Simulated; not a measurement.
# SrTl: properties at the relaxed cell

This session takes SrTl and sets out to see whether it has a gap, which orbitals make up the states near it and how charge is shared, compare with the cell as listed and measure the bulk modulus from energies at several volumes.

Computed with an electronic-structure code (DFT PBE, scalar-relativistic, plane waves, PAW, unless a step's input says otherwise).

1 further run of the same task is left out (set aside as unsound or not needed).

### Step 1. The starting structure

The structure is cubic, space group Pm-3m (No. 221). The conventional cell has a = 4.112 Å, b = 4.112 Å, c = 4.112 Å, α = 90.00°, β = 90.00°, γ = 90.00°. Sr (site symmetry m-3m) has 8 Tl at 3.56 Å as nearest neighbours. Tl (site symmetry m-3m) has 8 Sr at 3.56 Å as nearest neighbours.

As a file:

```cif
data_structure
_symmetry_space_group_name_H-M 'P 1'
_symmetry_Int_Tables_number 1
_cell_length_a 4.1119
_cell_length_b 4.1119
_cell_length_c 4.1119
_cell_angle_alpha 90.000
_cell_angle_beta 90.000
_cell_angle_gamma 90.000
_cell_volume 69.52
loop_
_atom_site_label
_atom_site_type_symbol
_atom_site_fract_x
_atom_site_fract_y
_atom_site_fract_z
_atom_site_occupancy
Sr1 Sr 0.00000 0.00000 0.00000 1
Tl1 Tl 0.50000 0.50000 0.50000 1
```

This cell was relaxed beforehand with the same method: volume 34.76 Å³/atom, gap on the mesh none (metal).

### Step 2. Static run: bands, density of states and charges

File input.yaml:

```yaml
crystal:
  lattice:
    - [4.1118858726, 0.0, 0.0]
    - [0.0, 4.1118858726, 0.0]
    - [0.0, 0.0, 4.1118858726]
  atoms:
    - { symbol: Sr, position: [0.0, 0.0, 0.0] }
    - { symbol: Tl, position: [0.5, 0.5, 0.5] }
basis:
  ecutwfc: 420
kpoints:
  mp_grid: { grid: [10, 10, 10] }
  band_path:
    path:
      - [[0.0, 0.0, 0.0], [0.0, 0.5, 0.0], [0.5, 0.5, 0.0], [0.0, 0.0, 0.0], [0.5, 0.5, 0.5], [0.0, 0.5, 0.0]]
      - [[0.5, 0.5, 0.5], [0.5, 0.5, 0.0]]
    npoints: 14
hamiltonian:
  xc: pbe
scf:
  occupations: { method: gaussian, width: 0.1 }
  n_extra_bands: 6
output:
  forces: true
  stress: true
  eigenvalues: true
  populations: true
  dos: { projected: true, de: 0.02, nscf_kmesh: { grid: [15, 15, 15] } }
  bader: true
  write_density: true
  write_potential: true
  elf: true
  volumetric_format: npy
```

The run is started by

```
$ dft run input.yaml --threads 1 --pin off --max-ram 2560MiB --backend cpu --events-out ev --progress --plain --runs-dir out
```

Output, cut to the lines that bear on the results:

```text
Warning: RAYON_NUM_THREADS=1 ignored (pool sized by the plan → 1); use --threads N
scf.n_extra_bands = 6 over 12 filled bands (N_el = 23.0): the run solves 18 bands
[...]
Pseudopotentials: kind: paw
Pseudopotential: Sr, paw, valence charge 10, recommended cutoff 420 eV (normal), Sr.paw
Pseudopotential: Tl, paw, valence charge 13, recommended cutoff 420 eV (normal), Tl.paw
Functional definition: PBE
[...]
Crystal: 2 atoms, lattice volume = 69.522 Å³
Basis set: ecut = 420 eV, 1357 PW (Γ), exchange–correlation on 60×60×60 points (8 copies of the dense FFT grid, shifted against one another)
Bands: 18, of which v1, the nominal top of the filled ones, is band 12 counted from 1 (11 counted from 0)
Symmetry: 48 space group operations
Space group: Pm-3m (ITA 221), of the structure as read, at distance tolerance 4.1e-5 Å
k-points: 56 of 1000
[...]
SCF iter   1: F=—  HF=-14989.242600 eV  |F-HF|=—  |Δ(HF+E_count)|=         —  Δρ=9.85e-4  dr2=8.18e-4  ethr=1.77e-3  ⟨swp⟩=8.7  Hψ=6317  notcnv=0  defer=2
[...]
SCF iter   6: F=-14989.243818 eV  HF=-14989.243818 eV  |F-HF|=3.47e-10  |Δ(HF+E_count)|=   3.24e-8  Δρ=2.16e-6  dr2=3.14e-9  ethr=2.21e-10  ⟨swp⟩=10.8  Hψ=7625  notcnv=0
[...]
NSCF: frozen V_eff on 86 k-points
NSCF: frozen V_eff on 120 k-points
SCF converged after 6 iterations
Free energy (F): -14989.243818 eV
[...]
E sigma→0 (E₀):  -14989.242766 eV
Entropy (-TS):   -0.002104 eV (-1.052 meV/atom)
Fermi energy:    8.394262 eV
[...]
--- Forces (eV/Å), atoms counted from 1 ---
  atom   1  Sr    -0.00000000     0.00000000     0.00000000
  atom   2  Tl     0.00000000     0.00000000     0.00000000
[...]
--- Stress (GPa, compression-positive) ---
        0.043046       0.000000       0.000000
        0.000000       0.043046       0.000000
        0.000000       0.000000       0.043046
  P = ⅓ Tr σ = 0.0430 GPa (0.430 kbar)
--- Band table (eV; the first three rows and the last of 56) ---
  k-point 0: bands = ["-27.5251", "-9.4787", "-9.4787", "-9.4787", "-3.0110", "-3.0110", "-2.9150", "-2.9150", "-2.9150", "0.7312", "9.6593", "9.6593", "11.1327", "11.1327", "11.1327", "12.3114", "13.2866", "13.2866"]
[...]
--- Löwdin populations: 2 sites ---
  site symbol       q [e]
     0     Sr      8.3958
     1     Tl     14.3840
  spilling = 0.009573 (of n_electrons = 23.000000)
--- Bader charges: 2 sites ---
  site symbol  charge [e]  shift [e]
     0     Sr      1.2105     0.0000
     1     Tl     -1.2105     0.0000
  estimated error of the sums over rays = 1.5e-4 e
```

Run time: 24 s. Hardware: 1 thread of AMD EPYC 7R43 (Zen 3), shared host; peak memory 0.43 GiB.

Per atom:

| atom | Löwdin electrons | Bader charge (e) | Bader volume (Å³) |
| --- | --- | --- | --- |
| Sr1 | 8.40 | +1.21 | 23.4 |
| Tl2 | 14.38 | -1.21 | 46.1 |

The Löwdin counts miss 0.22 of the 23 electrons, which the atomic orbitals do not span, so they are no charges.

bands.tsv at the labelled points (eV, zero at the Fermi level; the bands nearest the Fermi level):

```
point  band 10  band 11  band 12  band 13  band 14  band 15  band 16
    Γ    -7.66     1.26     1.26     2.74     2.74     2.74     3.92
    X    -6.29    -2.84     1.62     1.62     1.65     4.90     5.69
    M    -5.86    -0.81    -0.81     0.91     3.61     3.61     4.33
    Γ    -7.66     1.26     1.26     2.74     2.74     2.74     3.92
    R    -4.72    -1.29    -1.29    -1.29     4.08     4.08     4.08
    X    -6.29    -2.84     1.62     1.62     1.65     4.90     5.69
    R    -4.72    -1.29    -1.29    -1.29     4.08     4.08     4.08
    M    -5.86    -0.81    -0.81     0.91     3.61     3.61     4.33
```

States per cell in windows of 1 eV, from dos.tsv and pdos.tsv (zero at the Fermi level):

| from | to | total | Sr 5s | Tl 6s | Tl 6p |
| --- | --- | --- | --- | --- | --- |
| -7 | -6 | 1.12 | 0.12 | 0.89 | 0.08 |
| -6 | -5 | 0.69 | 0.01 | 0.61 | 0.06 |
| -5 | -4 | 0.02 | 0.00 | 0.02 | 0.00 |
| -4 | -3 | 0.00 | 0.00 | 0.00 | 0.00 |
| -3 | -2 | 0.26 | 0.06 | 0.01 | 0.18 |
| -2 | -1 | 1.30 | 0.15 | 0.06 | 0.99 |
| -1 | 0 | 1.39 | 0.04 | 0.06 | 1.15 |
| 0 | 1 | 1.18 | 0.03 | 0.05 | 0.85 |
| 1 | 2 | 2.06 | 0.18 | 0.06 | 0.87 |
| 2 | 3 | 1.77 | 0.14 | 0.01 | 0.50 |
| 3 | 4 | 2.19 | 0.11 | 0.01 | 0.09 |

The solved bands begin to run out at 4.9 eV, so nothing above is shown.

Below -7 eV lie 18 or so more states.

Density in a lattice plane of the grid's cell (edges 4.11 and 4.11 Å, at 0.000 of the third edge), which holds Sr.

Values in e/Å³, 12 rows by 12 columns:
```
2.45 2.61 1.51 0.39 0.09 0.05 0.04 0.05 0.09 0.39 1.51 2.61
1.92 1.51 0.69 0.20 0.07 0.05 0.05 0.05 0.07 0.20 0.69 1.51
0.52 0.39 0.20 0.09 0.06 0.06 0.06 0.06 0.06 0.09 0.20 0.39
0.10 0.09 0.07 0.06 0.06 0.06 0.07 0.06 0.06 0.06 0.07 0.09
0.05 0.05 0.05 0.06 0.06 0.07 0.07 0.07 0.06 0.06 0.05 0.05
0.04 0.04 0.05 0.06 0.07 0.07 0.07 0.07 0.07 0.06 0.05 0.04
0.05 0.05 0.05 0.06 0.06 0.07 0.07 0.07 0.06 0.06 0.05 0.05
0.10 0.09 0.07 0.06 0.06 0.06 0.07 0.06 0.06 0.06 0.07 0.09
0.52 0.39 0.20 0.09 0.06 0.06 0.06 0.06 0.06 0.09 0.20 0.39
1.92 1.51 0.69 0.20 0.07 0.05 0.05 0.05 0.07 0.20 0.69 1.51
2.45 2.61 1.51 0.39 0.09 0.05 0.04 0.05 0.09 0.39 1.51 2.61
1.07 2.45 1.92 0.52 0.10 0.05 0.04 0.05 0.10 0.52 1.92 2.45
```
Columns run along the first of these edges and rows up along the second, over one cell in 12 and 12 even steps from the bottom left corner. Atoms in the plane (fractional): Sr at (0.00, 0.00).

ELF in the same plane.

Values, 12 rows by 12 columns:
```
0.43 0.72 0.85 0.56 0.07 0.06 0.11 0.06 0.07 0.56 0.85 0.72
0.85 0.85 0.72 0.27 0.06 0.12 0.19 0.12 0.06 0.27 0.72 0.85
0.66 0.56 0.27 0.08 0.10 0.22 0.27 0.22 0.10 0.08 0.27 0.56
0.09 0.07 0.06 0.10 0.21 0.30 0.32 0.30 0.21 0.10 0.06 0.07
0.05 0.06 0.12 0.22 0.30 0.32 0.32 0.32 0.30 0.22 0.12 0.06
0.08 0.11 0.19 0.27 0.32 0.32 0.32 0.32 0.32 0.27 0.19 0.11
0.05 0.06 0.12 0.22 0.30 0.32 0.32 0.32 0.30 0.22 0.12 0.06
0.09 0.07 0.06 0.10 0.21 0.30 0.32 0.30 0.21 0.10 0.06 0.07
0.66 0.56 0.27 0.08 0.10 0.22 0.27 0.22 0.10 0.08 0.27 0.56
0.85 0.85 0.72 0.27 0.06 0.12 0.19 0.12 0.06 0.27 0.72 0.85
0.43 0.72 0.85 0.56 0.07 0.06 0.11 0.06 0.07 0.56 0.85 0.72
0.00 0.43 0.85 0.66 0.09 0.05 0.08 0.05 0.09 0.66 0.85 0.43
```
Columns run along the first of these edges and rows up along the second, over one cell in 12 and 12 even steps from the bottom left corner. Atoms in the plane (fractional): Sr at (0.00, 0.00).

Both are smooth fields of the valence electrons: close to the nuclei they are not physical.

### Step 3. Back to the database's cell

File input.yaml:

```yaml
crystal:
  lattice:
    - [4.032, 0.0, 0.0]
    - [0.0, 4.032, 0.0]
    - [0.0, 0.0, 4.032]
  atoms:
    - { symbol: Sr, position: [0.0, 0.0, 0.0] }
    - { symbol: Tl, position: [0.5, 0.5, 0.5] }
basis:
  ecutwfc: 420
kpoints:
  mp_grid: { grid: [10, 10, 10] }
hamiltonian:
  xc: pbe
scf:
  occupations: { method: gaussian, width: 0.1 }
output:
  forces: true
  stress: true
  eigenvalues: true
  populations: true
```

The run is started by

```
$ dft run input.yaml --threads 1 --pin off --max-ram 2560MiB --backend cpu --events-out ev --progress --plain --runs-dir out
```

Output, cut to the lines that bear on the results:

```text
Warning: RAYON_NUM_THREADS=1 ignored (pool sized by the plan → 1); use --threads N
[...]
[... 4 set-up lines as earlier in the session ...]
[...]
Crystal: 2 atoms, lattice volume = 65.548 Å³
Basis set: ecut = 420 eV, 1309 PW (Γ), exchange–correlation on 54×54×54 points (8 copies of the dense FFT grid, shifted against one another)
Bands: 16, of which v1, the nominal top of the filled ones, is band 12 counted from 1 (11 counted from 0)
[... 1 set-up line as earlier in the session ...]
Space group: Pm-3m (ITA 221), of the structure as read, at distance tolerance 4.0e-5 Å
k-points: 56 of 1000
[...]
SCF iter   1: F=—  HF=-14989.221553 eV  |F-HF|=—  |Δ(HF+E_count)|=         —  Δρ=1.01e-3  dr2=9.12e-4  ethr=1.77e-3  ⟨swp⟩=8.3  Hψ=5641  notcnv=0
[...]
SCF converged after 6 iterations
Free energy (F): -14989.222569 eV
[...]
E sigma→0 (E₀):  -14989.221676 eV
Entropy (-TS):   -0.001786 eV (-0.893 meV/atom)
Fermi energy:    9.088270 eV
[...]
--- Forces (eV/Å), atoms counted from 1 ---
  atom   1  Sr     0.00000000     0.00000000     0.00000000
  atom   2  Tl     0.00000000    -0.00000000    -0.00000000
[...]
--- Stress (GPa, compression-positive) ---
        1.763951       0.000000       0.000000
        0.000000       1.763951       0.000000
       -0.000000      -0.000000       1.763951
  P = ⅓ Tr σ = 1.7640 GPa (17.640 kbar)
--- Band table (eV; the first three rows and the last of 56) ---
  k-point 0: bands = ["-26.7385", "-8.6954", "-8.6954", "-8.6954", "-2.4204", "-2.4204", "-2.3011", "-2.3011", "-2.3011", "1.1764", "10.2991", "10.2991", "11.9423", "11.9423", "11.9423", "13.5067"]
[...]
--- Löwdin populations: 2 sites ---
  site symbol       q [e]
     0     Sr      8.3715
     1     Tl     14.4001
  spilling = 0.009932 (of n_electrons = 23.000000)
```

Wall time 4.7 s (1 thread of AMD EPYC 7R43 (Zen 3), shared host); peak memory 0.42 GiB.

By site:

| atom | Löwdin electrons |
| --- | --- |
| Sr1 | 8.37 |
| Tl2 | 14.40 |

The Löwdin counts miss 0.23 of the 23 electrons, which the atomic orbitals do not span, so they are no charges.

### Step 4. Volume × 0.97

input.yaml: that of step 3 with these lines changed.

```diff
@@ -2,5 +2,5 @@
   lattice:
-    - [4.032, 0.0, 0.0]
-    - [0.0, 4.032, 0.0]
-    - [0.0, 0.0, 4.032]
+    - [4.070348832, 0.0, 0.0]
+    - [0.0, 4.070348832, 0.0]
+    - [0.0, 0.0, 4.070348832]
   atoms:
@@ -20,2 +20 @@
   eigenvalues: true
-  populations: true
```

The run is started by

```
$ dft run input.yaml --threads 1 --pin off --max-ram 2560MiB --backend cpu --events-out ev --progress --plain --runs-dir out
```

Output, cut to the lines that bear on the results:

```text
Warning: RAYON_NUM_THREADS=1 ignored (pool sized by the plan → 1); use --threads N
[...]
[... 4 set-up lines as earlier in the session ...]
[...]
Crystal: 2 atoms, lattice volume = 67.436 Å³
Basis set: ecut = 420 eV, 1357 PW (Γ), exchange–correlation on 60×60×60 points (8 copies of the dense FFT grid, shifted against one another)
Bands: 16, of which v1, the nominal top of the filled ones, is band 12 counted from 1 (11 counted from 0)
[... 2 set-up lines as earlier in the session ...]
k-points: 56 of 1000
[...]
SCF iter   1: F=—  HF=-14989.236922 eV  |F-HF|=—  |Δ(HF+E_count)|=         —  Δρ=9.67e-4  dr2=7.76e-4  ethr=1.77e-3  ⟨swp⟩=8.5  Hψ=5646  notcnv=0
[...]
SCF iter   6: F=-14989.237994 eV  HF=-14989.237994 eV  |F-HF|=2.40e-10  |Δ(HF+E_count)|=   2.90e-8  Δρ=1.19e-6  dr2=1.36e-9  ethr=1.43e-10  ⟨swp⟩=4.8  Hψ=4566  notcnv=0
[...]
SCF converged after 6 iterations
Free energy (F): -14989.237994 eV
[...]
E sigma→0 (E₀):  -14989.237028 eV
Entropy (-TS):   -0.001931 eV (-0.966 meV/atom)
Fermi energy:    8.747087 eV
[...]
--- Forces (eV/Å), atoms counted from 1 ---
  atom   1  Sr    -0.00000000     0.00000000    -0.00000000
  atom   2  Tl    -0.00000000    -0.00000000    -0.00000000
[...]
--- Stress (GPa, compression-positive) ---
        0.875677       0.000000       0.000000
        0.000000       0.875677       0.000000
        0.000000       0.000000       0.875677
  P = ⅓ Tr σ = 0.8757 GPa (8.757 kbar)
--- Band table (eV; the first three rows and the last of 56) ---
  k-point 0: bands = ["-27.1222", "-9.0776", "-9.0776", "-9.0776", "-2.7086", "-2.7086", "-2.6011", "-2.6011", "-2.6011", "0.9580", "9.9862", "9.9862", "11.5454", "11.5454", "11.5454", "12.9203"]
[...]
```

Run time: 4.9 s. Hardware: 1 thread of AMD EPYC 7R43 (Zen 3), shared host; peak memory 0.41 GiB.

### Step 5. The cell scaled to 1.03 of its volume

input.yaml: that of step 4 with these lines changed.

```diff
@@ -2,5 +2,5 @@
   lattice:
-    - [4.070348832, 0.0, 0.0]
-    - [0.0, 4.070348832, 0.0]
-    - [0.0, 0.0, 4.070348832]
+    - [4.1526002618, 0.0, 0.0]
+    - [0.0, 4.1526002618, 0.0]
+    - [0.0, 0.0, 4.1526002618]
   atoms:
```

The run is started by

```
$ dft run input.yaml --threads 1 --pin off --max-ram 2560MiB --backend cpu --events-out ev --progress --plain --runs-dir out
```

Output, cut to the lines that bear on the results:

```text
[...]
SCF converged after 6 iterations
Free energy (F): -14989.239688 eV
[...]
E sigma→0 (E₀):  -14989.238569 eV
Entropy (-TS):   -0.002238 eV (-1.119 meV/atom)
Fermi energy:    8.065651 eV
[...]
--- Forces (eV/Å), atoms counted from 1 ---
  atom   1  Sr    -0.00000000     0.00000000    -0.00000000
  atom   2  Tl     0.00000000    -0.00000000     0.00000000
[...]
--- Stress (GPa, compression-positive) ---
       -0.658186       0.000000      -0.000000
        0.000000      -0.658186       0.000000
        0.000000      -0.000000      -0.658186
  P = ⅓ Tr σ = -0.6582 GPa (-6.582 kbar)
--- Band table (eV; the first three rows and the last of 56) ---
  k-point 0: bands = ["-27.9079", "-9.8595", "-9.8595", "-9.8595", "-3.2978", "-3.2978", "-3.2120", "-3.2120", "-3.2120", "0.5179", "9.3505", "9.3505", "10.7447", "10.7447", "10.7447", "11.7397"]
[...]
```

Run time: 5.4 s. Hardware: 1 thread of AMD EPYC 7R43 (Zen 3), shared host; peak memory 0.41 GiB.

### Step 6. Volume × 0.94

input.yaml: that of step 5 with these lines changed.

```diff
@@ -2,5 +2,5 @@
   lattice:
-    - [4.1526002618, 0.0, 0.0]
-    - [0.0, 4.1526002618, 0.0]
-    - [0.0, 0.0, 4.1526002618]
+    - [4.0279462815, 0.0, 0.0]
+    - [0.0, 4.0279462815, 0.0]
+    - [0.0, 0.0, 4.0279462815]
   atoms:
@@ -20 +20,5 @@
   eigenvalues: true
+  write_density: true
+  write_potential: true
+  elf: true
+  volumetric_format: npy
```

The run is started by

```
$ dft run input.yaml --threads 1 --pin off --max-ram 2560MiB --backend cpu --events-out ev --progress --plain --runs-dir out
```

Output, cut to the lines that bear on the results:

```text
[...]
SCF converged after 6 iterations
Free energy (F): -14989.220335 eV
[...]
E sigma→0 (E₀):  -14989.219448 eV
Entropy (-TS):   -0.001774 eV (-0.887 meV/atom)
Fermi energy:    9.125143 eV
[...]
--- Forces (eV/Å), atoms counted from 1 ---
  atom   1  Sr     0.00000000    -0.00000000     0.00000000
  atom   2  Tl     0.00000000    -0.00000000     0.00000000
[...]
--- Stress (GPa, compression-positive) ---
        1.865201      -0.000000       0.000000
        0.000000       1.865201       0.000000
       -0.000000       0.000000       1.865201
  P = ⅓ Tr σ = 1.8652 GPa (18.652 kbar)
--- Band table (eV; the first three rows and the last of 56) ---
  k-point 0: bands = ["-26.6972", "-8.6543", "-8.6543", "-8.6543", "-2.3894", "-2.3894", "-2.2688", "-2.2688", "-2.2688", "1.2000", "10.3329", "10.3329", "11.9852", "11.9852", "11.9852", "13.5700"]
[...]
```

It took 6.3 s on 1 thread of AMD EPYC 7R43 (Zen 3), shared host; peak memory 0.43 GiB.

Density in a lattice plane of the grid's cell (edges 4.03 and 4.03 Å, at 0.000 of the third edge), which holds Sr.

Ten even steps from '0' (0.04 e/Å³) to '9' (2.69 e/Å³):
```
689963100000000000136998
999752100000000000125799
886531000000000000013568
443210000000000000001234
211100000000000000000111
000000000000000000000000
000000000000000000000000
000000000000000000000000
000000000000000000000000
000000000000000000000000
000000000000000000000000
000000000000000000000000
000000000000000000000000
000000000000000000000000
211100000000000000000111
443210000000000000001234
886531000000000000013568
999752100000000000125799
689963100000000000136998
369974200000000000247996
```
Columns run along the first of these edges and rows up along the second, over one cell in 24 and 20 even steps from the bottom left corner. Atoms in the plane (fractional): Sr at (0.00, 0.00).

ELF in the same plane.

Values, 12 rows by 12 columns:
```
0.41 0.70 0.85 0.59 0.08 0.06 0.10 0.06 0.08 0.59 0.85 0.70
0.84 0.85 0.74 0.30 0.06 0.11 0.18 0.11 0.06 0.30 0.74 0.85
0.68 0.59 0.30 0.09 0.10 0.21 0.27 0.21 0.10 0.09 0.30 0.59
0.10 0.08 0.06 0.10 0.21 0.31 0.33 0.31 0.21 0.10 0.06 0.08
0.05 0.06 0.11 0.21 0.31 0.34 0.34 0.34 0.31 0.21 0.11 0.06
0.07 0.10 0.18 0.27 0.33 0.34 0.34 0.34 0.33 0.27 0.18 0.10
0.05 0.06 0.11 0.21 0.31 0.34 0.34 0.34 0.31 0.21 0.11 0.06
0.10 0.08 0.06 0.10 0.21 0.31 0.33 0.31 0.21 0.10 0.06 0.08
0.68 0.59 0.30 0.09 0.10 0.21 0.27 0.21 0.10 0.09 0.30 0.59
0.84 0.85 0.74 0.30 0.06 0.11 0.18 0.11 0.06 0.30 0.74 0.85
0.41 0.70 0.85 0.59 0.08 0.06 0.10 0.06 0.08 0.59 0.85 0.70
0.00 0.41 0.84 0.68 0.10 0.05 0.07 0.05 0.10 0.68 0.84 0.41
```
Columns run along the first of these edges and rows up along the second, over one cell in 12 and 12 even steps from the bottom left corner. Atoms in the plane (fractional): Sr at (0.00, 0.00).

Both are smooth fields of the valence electrons: close to the nuclei they are not physical.

### Step 7. The cell scaled to 1.06 of its volume

File input.yaml:

```yaml
crystal:
  lattice:
    - [4.1925315601, 0.0, 0.0]
    - [0.0, 4.1925315601, 0.0]
    - [0.0, 0.0, 4.1925315601]
  atoms:
    - { symbol: Sr, position: [0.0, 0.0, 0.0] }
    - { symbol: Tl, position: [0.5, 0.5, 0.5] }
basis:
  ecutwfc: 420
kpoints:
  mp_grid: { grid: [10, 10, 10] }
hamiltonian:
  xc: pbe
scf:
  occupations: { method: gaussian, width: 0.1 }
output:
  forces: true
  stress: true
  eigenvalues: true
```

The run is started by

```
$ dft run input.yaml --threads 1 --pin off --max-ram 2560MiB --backend cpu --events-out ev --progress --plain --runs-dir out
```

Output, cut to the lines that bear on the results:

```text
[...]
SCF converged after 6 iterations
Free energy (F): -14989.227162 eV
[...]
E sigma→0 (E₀):  -14989.226003 eV
Entropy (-TS):   -0.002317 eV (-1.159 meV/atom)
Fermi energy:    7.759738 eV
[...]
--- Forces (eV/Å), atoms counted from 1 ---
  atom   1  Sr    -0.00000000     0.00000000     0.00000000
  atom   2  Tl     0.00000000    -0.00000000    -0.00000000
[...]
--- Stress (GPa, compression-positive) ---
       -1.249852      -0.000000       0.000000
        0.000000      -1.249852       0.000000
       -0.000000       0.000000      -1.249852
  P = ⅓ Tr σ = -1.2499 GPa (-12.499 kbar)
--- Band table (eV; the first three rows and the last of 56) ---
  k-point 0: bands = ["-28.2717", "-10.2213", "-10.2213", "-10.2213", "-3.5706", "-3.5706", "-3.4938", "-3.4938", "-3.4938", "0.3168", "9.0582", "9.0582", "10.3791", "10.3791", "10.3791", "11.2021"]
[...]
```

It took 5.6 s on 1 thread of AMD EPYC 7R43 (Zen 3), shared host; peak memory 0.42 GiB.

### Step 8. Point at V/V0 = 0.91

input.yaml: that of step 7 with these lines changed.

```diff
@@ -2,5 +2,5 @@
   lattice:
-    - [4.1925315601, 0.0, 0.0]
-    - [0.0, 4.1925315601, 0.0]
-    - [0.0, 0.0, 4.1925315601]
+    - [3.9846316741, 0.0, 0.0]
+    - [0.0, 3.9846316741, 0.0]
+    - [0.0, 0.0, 3.9846316741]
   atoms:
```

The run is started by

```
$ dft run input.yaml --threads 1 --pin off --max-ram 2560MiB --backend cpu --events-out ev --progress --plain --runs-dir out
```

Output, cut to the lines that bear on the results:

```text
[...]
SCF converged after 6 iterations
Free energy (F): -14989.188618 eV
[...]
E sigma→0 (E₀):  -14989.187759 eV
Entropy (-TS):   -0.001717 eV (-0.858 meV/atom)
Fermi energy:    9.526622 eV
[...]
--- Forces (eV/Å), atoms counted from 1 ---
  atom   1  Sr    -0.00000000    -0.00000000     0.00000000
  atom   2  Tl     0.00000000    -0.00000000    -0.00000000
[...]
--- Stress (GPa, compression-positive) ---
        3.040398       0.000000       0.000000
        0.000000       3.040398      -0.000000
        0.000000       0.000000       3.040398
  P = ⅓ Tr σ = 3.0404 GPa (30.404 kbar)
--- Band table (eV; the first three rows and the last of 56) ---
  k-point 0: bands = ["-26.2485", "-8.2070", "-8.2070", "-8.2070", "-2.0520", "-2.0520", "-1.9164", "-1.9164", "-1.9164", "1.4586", "10.7012", "10.7012", "12.4549", "12.4549", "12.4549", "14.2645"]
[...]
```

Wall time 5 s (1 thread of AMD EPYC 7R43 (Zen 3), shared host); peak memory 0.41 GiB.

[end of part 1 of 2]
